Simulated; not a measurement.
**Tl²⁺ in [Xe] 4f14 5d10 6s1: an all-electron calculation**

Aim: the levels, the sizes of the orbitals and the parts of the energy of the thallium ion Tl2+.

Method: Dirac Kohn-Sham, OLYP, spin-unpolarised, spherical densities, finite nucleus. Code: a radial shooting solver on a logarithmic mesh, Libxc functionals.

## 1. What is computed

```
element            : thallium (Z = 81)
charge             : +2
electrons          : 79
configuration      : [Xe] 4f14 5d10 6s1
nuclear rms radius : 5.4759 fm
```

The outer shells:

Tl²⁺
```
[Xe] core
4f [↑↓][↑↓][↑↓][↑↓][↑↓][↑↓][↑↓]
5d [↑↓][↑↓][↑↓][↑↓][↑↓]
6s [↑ ]
```

## 2. The run

The run's settings:

```text
Z 81
configuration [Xe] 4f14 5d10 6s1
relativity Dirac
functional optx,lyp
spin unpolarised
j_filling energy
nucleus finite rms 5.4759 fm
c 137.035999084
```

Run with:

```sh
python run_ks.py task.json out
```

The same process makes all the runs of this session.

Q: Predict the outcome of this run.

**Answer**, as computed:

```
                        quantity                   value
                    total energy     -20289.6442 hartree
exchange-correlation share of it                  1.92 %
                            −T/E                  1.1577
          highest occupied level       6s1/2, -25.051 eV
    most extended occupied level  6s1/2, <r> = 2.29 bohr
 radius at density 0.001 e/bohr³               3.62 bohr
    maxima of the radial density                       4
         ionisation energy, NIST        29.852 (exp.) eV
```

**Reading.** 6 principal shells are occupied and 4 maxima appear in the radial density; where shells overlap, one shows as a shoulder or not at all. Relativity lifts −T/E to 1.158. The top level binds by 25.051 eV, 84 % of the NIST ionisation energy of 29.852 eV; the potential of a semilocal functional falls off too fast, so its top eigenvalue is too shallow. Spin polarisation and multiplet splitting are left out.

**Sources of the measured values.**

From NIST: ionisation energy of Tl²⁺ 29.852 eV.

Cost: the run behind this took 0.21 s of wall time on one thread (processor not recorded).
